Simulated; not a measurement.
Here is a calculation.

File input.yaml:

```yaml
crystal:
  lattice:
    - [1.3481429083, 0.778350671, 4.4257826307]
    - [-1.3481429083, 0.778350671, 4.4257826307]
    - [0.0, -1.556701342, 4.4257826307]
  atoms:
    - { symbol: Ir, position: [0.0, 0.0, 0.0] }
    - { symbol: Ru, position: [0.5, 0.5, 0.5] }
kpoints:
  mp_grid: { grid: [11, 11, 11] }
scf:
  occupations: { method: fermi_dirac, width: 0.05 }
hamiltonian:
  xc: pbesol
  pseudopotentials: { kind: all_electron, lapw: { basis_error: 0.001 } }
output:
  forces: true
  stress: true
relax:
  f_tol: 0.01
  max_steps: 60
  cell: { p_target: 10 }
```

Potentials or basis: all-electron LAPW, scalar-relativistic.

The run is started by

```bash
$ dft run input.yaml --threads 1 --pin off --max-ram 3072MiB --backend cpu --events-out ev --progress --plain --runs-dir out
```

Problem. Estimate the relaxed volume.

Solution. 13.34 Å³/atom.

Problem. Predict the space group after relaxing (to 0.05 Å).

Solution. R-3m (No. 166).

Problem. Estimate the relaxed cell.

Solution. a = 4.614 Å, b = 4.614 Å, c = 4.614 Å, α = 33.53°, β = 33.53°, γ = 33.53°.

The path:
```tsv
step	energy change (eV)	largest force (eV/Å)	volume (Å³)
1	0.0000	0.0000	27.86
2	0.0022	0.0000	26.85
3	0.0118	0.0000	26.67
4	0.0109	0.0000	26.69
5	0.0109	0.0000	26.69
```

The run has no spin-orbit coupling, so splittings on Ir are missing.

The PBEsol cell relaxation behind this (2 atoms in its input) took 8.1 min of wall time on one thread of Intel Xeon at 2.5 GHz (Skylake/Cascade Lake), with a peak memory of 0.78 GiB. The host was shared, and the program was a development build.
